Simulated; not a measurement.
# CH₇NOSSi: a spread of methods and bases, part 2 of 2

Gaussian basis; the settings change from run to run. Earlier steps stand in the parts before.

## Step 9: SVWN5/def2-mTZVP

Options: charge -1, multiplicity 2, atoms shaken by 0.15 Å.

in.yaml

```yaml
crystal:
  periodic: [false, false, false]
  atoms:
    - {symbol: N, position_ang: [-1.295958, 0.871531, 2.079292]}
    - {symbol: C, position_ang: [-0.676359, 0.129445, 0.920094]}
    - {symbol: S, position_ang: [0.807028, 0.812082, -0.161556]}
    - {symbol: Si, position_ang: [0.956527, -0.635718, -0.944273]}
    - {symbol: O, position_ang: [-0.578938, -1.042106, -2.553434]}
    - {symbol: H, position_ang: [-0.274300, 1.020173, 2.753826]}
    - {symbol: H, position_ang: [-1.073484, 1.939797, 2.079688]}
    - {symbol: H, position_ang: [-1.499364, 0.150737, 0.326727]}
    - {symbol: H, position_ang: [-0.409639, -0.520701, 1.222472]}
    - {symbol: H, position_ang: [2.174225, -0.703206, -1.849644]}
    - {symbol: H, position_ang: [0.976642, -2.092639, -0.919048]}
    - {symbol: H, position_ang: [-0.677382, -0.449559, -2.882791]}
basis:
  gaussian: {orbitals: def2-mTZVP}
total_charge: -1
magnetization: {spin_polarized: true, initial_magnetization: 1}
hamiltonian: {xc: {name: SVWN5}}
output: {forces: true}
```

On the command line:

```console
dft run in.yaml --threads 4 --pin off --events-out ev --progress --plain --max-ram 10444MiB
```

The program printed, cut to the lines that bear on the results:

```text
Functional definition: SVWN5
  name "SVWN5"
  cite "Dirac, Proc. Camb. Phil. Soc. 26, 376 (1930) doi:10.1017/S0305004100016108"
  cite "Slater, Phys. Rev. 81, 385 (1951) doi:10.1103/PhysRev.81.385"
  cite "Vosko, Wilk & Nusair, Can. J. Phys. 58, 1200 (1980) doi:10.1139/p80-159"
[...]
1222 factors; their error is unknown
[...]
mean field -23282.64459801 eV, -855.6214074336 hartree, gradient 3.9e-5 eV, S^2 0.751087; 5 other end points of the search recorded, 0 dependent functions left out
[...]
reference -23282.64463982 eV, -855.6214089699 hartree; 30, 29 occupied and 97, 98 virtual orbitals, 1222 factors
Total energy: -23282.64463982 eV, -855.6214089699 hartree
Atom 0 at    -1.295958     0.871531     2.079292 Å, force     5.151009     0.957642     1.906298 eV/Å
Atom 1 at    -0.676359     0.129445     0.920094 Å, force   -12.582264    27.555120    -7.318400 eV/Å
Atom 2 at     0.807028     0.812082    -0.161556 Å, force    -0.763729    17.531153     9.559019 eV/Å
Atom 3 at     0.956527    -0.635718    -0.944273 Å, force     1.159725   -16.959664   -14.029609 eV/Å
Atom 4 at    -0.578938    -1.042106    -2.553434 Å, force     7.831492   -36.658873    22.624838 eV/Å
Atom 5 at    -0.274300     1.020173     2.753826 Å, force    -2.101290    -1.318680    -0.595093 eV/Å
Atom 6 at    -1.073484     1.939797     2.079688 Å, force    -1.172472    -0.148909    -1.601169 eV/Å
Atom 7 at    -1.499364     0.150737     0.326727 Å, force    -2.018306    -0.780324    -2.818271 eV/Å
Atom 8 at    -0.409639    -0.520701     1.222472 Å, force    10.804184   -26.689424    11.668521 eV/Å
Atom 9 at     2.174225    -0.703206    -1.849644 Å, force     0.201063     0.491587    -0.135389 eV/Å
Atom 10 at     0.976642    -2.092639    -0.919048 Å, force    -0.450944    -1.236301     1.354225 eV/Å
Atom 11 at    -0.677382    -0.449559    -2.882791 Å, force    -6.058468    37.256674   -20.614969 eV/Å
Dipole moment:     0.409864     0.311279     0.208151 e Å
```

Run time: 1.1 s. Hardware: 4 threads of Intel Xeon 6975P-C, shared host.

Largest force 43.785 eV/Å, ⟨S²⟩ 0.751.

## Step 10: wB97X-V/def2-mTZVPP

in.yaml

```yaml
crystal:
  periodic: [false, false, false]
  atoms:
    - {symbol: N, position_ang: [-0.908004, 1.103158, 2.096546]}
    - {symbol: C, position_ang: [-0.668319, 0.291238, 0.953469]}
    - {symbol: S, position_ang: [0.827198, 0.822821, -0.035864]}
    - {symbol: Si, position_ang: [1.079578, -0.860256, -1.294250]}
    - {symbol: O, position_ang: [-0.131403, -1.065361, -2.391503]}
    - {symbol: H, position_ang: [-0.124916, 1.093123, 2.736703]}
    - {symbol: H, position_ang: [-1.100789, 2.063655, 1.845562]}
    - {symbol: H, position_ang: [-1.529316, 0.324807, 0.287718]}
    - {symbol: H, position_ang: [-0.500529, -0.742178, 1.257966]}
    - {symbol: H, position_ang: [2.396752, -0.648420, -1.947033]}
    - {symbol: H, position_ang: [1.050134, -2.110367, -0.499058]}
    - {symbol: H, position_ang: [-0.313386, -0.327422, -2.976256]}
basis:
  gaussian: {orbitals: def2-mTZVPP}
hamiltonian: {xc: {name: wB97X-V}}
output: {forces: true}
```

Launched as before.

The program printed, cut to the lines that bear on the results:

```text
Functional definition: wB97X-V
  name "wB97X-V"
  cite "Mardirossian & Head-Gordon, Phys. Chem. Chem. Phys. 16, 9904 (2014) doi:10.1039/C3CP54374A"
  cite "Becke, J. Chem. Phys. 107, 8554 (1997) doi:10.1063/1.475007"
  cite "Vydrov & Van Voorhis, J. Chem. Phys. 133, 244103 (2010) doi:10.1063/1.3521275"
[...]
      + integral(e_c_pw_opposite_spin*poly(b97_u_opposite, cos0, cos1)) + vv10(b, c)
1390 factors; their error is unknown
398 factors; integrals over basis functions are off by at most 5.8e-6 eV
[...]
mean field -23400.71771589 eV, -859.9605144826 hartree, gradient 4.1e-5 eV, S^2 0.000000; 0 other end points of the search recorded, 0 dependent functions left out
[...]
reference -23400.71771403 eV, -859.9605144146 hartree; 29, 29 occupied and 127, 127 virtual orbitals, 1390 factors
Total energy: -23400.71771403 eV, -859.9605144146 hartree
[...]
Atom 2 at     0.827198     0.822821    -0.035864 Å, force     0.062048     0.193978     0.049312 eV/Å
Atom 3 at     1.079578    -0.860256    -1.294250 Å, force     0.351020    -0.202565     0.146844 eV/Å
Atom 4 at    -0.131403    -1.065361    -2.391503 Å, force    -0.184953    -0.068090    -0.113469 eV/Å
Atom 5 at    -0.124916     1.093123     2.736703 Å, force     0.079053     0.013343     0.050197 eV/Å
Atom 6 at    -1.100789     2.063655     1.845562 Å, force    -0.003459     0.092613    -0.021960 eV/Å
Atom 7 at    -1.529316     0.324807     0.287718 Å, force    -0.076464     0.000111    -0.024272 eV/Å
Atom 8 at    -0.500529    -0.742178     1.257966 Å, force    -0.017466    -0.065317     0.045957 eV/Å
Atom 9 at     2.396752    -0.648420    -1.947033 Å, force    -0.061000    -0.003632     0.016870 eV/Å
Atom 10 at     1.050134    -2.110367    -0.499058 Å, force    -0.000365     0.055999    -0.019585 eV/Å
Atom 11 at    -0.313386    -0.327422    -2.976256 Å, force    -0.068417     0.087416    -0.113754 eV/Å
Dipole moment:    -0.047451     0.196744    -0.017847 e Å
```

Run time: 3.1 s. Hardware: 4 threads of Intel Xeon 6975P-C, shared host; peak memory 0.55 GiB.

Largest force 0.431 eV/Å, dipole 0.98 D.

## Step 11: The runs in one table

```csv
level,charge,multiplicity,geometry,functions,energy (eV),time
HF/6-31++G**,0,1,relaxed,145,-23340.927,2.8 s
PBE-QIDH/cc-pVTZ-DK,0,1,"scaled, point charge",256,-23425.235,7.5 s
wPBEh/pcseg-2,0,1,relaxed,256,-23394.944,1.7 s
B97/aug-cc-pVTZ,0,1,shaken,399,-23393.268,9.5 s
revPBE/def2-TZVPP,0,1,scaled,275,-23398.293,1.5 s
PBE0/aug-cc-pVTZ,0,1,relaxed,399,-23393.407,10 s
PBE0/6-31G*,1,2,relaxed,97,-23380.251,1.9 s
SVWN5/def2-mTZVP,-1,2,shaken,127,-23282.645,1.1 s
wB97X-V/def2-mTZVPP,0,1,relaxed,156,-23400.718,3.1 s
```

## Step 12: What came out

This closing draws on all 2 parts.

| quantity | value |
| --- | --- |
| runs | 9 |
| quickest | SVWN5/def2-mTZVP, 1.1 s |
| slowest | PBE0/aug-cc-pVTZ, 10 s |
| spread of total energies, same state and geometry | 59.8 eV |
| dipole, same state and geometry | 0.98 to 1.05 D |

In words: Run time spans a factor of 9, from SVWN5/def2-mTZVP to PBE0/aug-cc-pVTZ. The jobs differ in tasks and options as well as level. At the PBE0-D4/def2-TZVP geometry and in the same state, the sound runs without point charges leave forces up to 1.11 eV/Å (HF/6-31++G**), against 40.6 eV/Å where the atoms were moved. At that geometry and state the dipole changes by 7 % between the lowest and highest value.
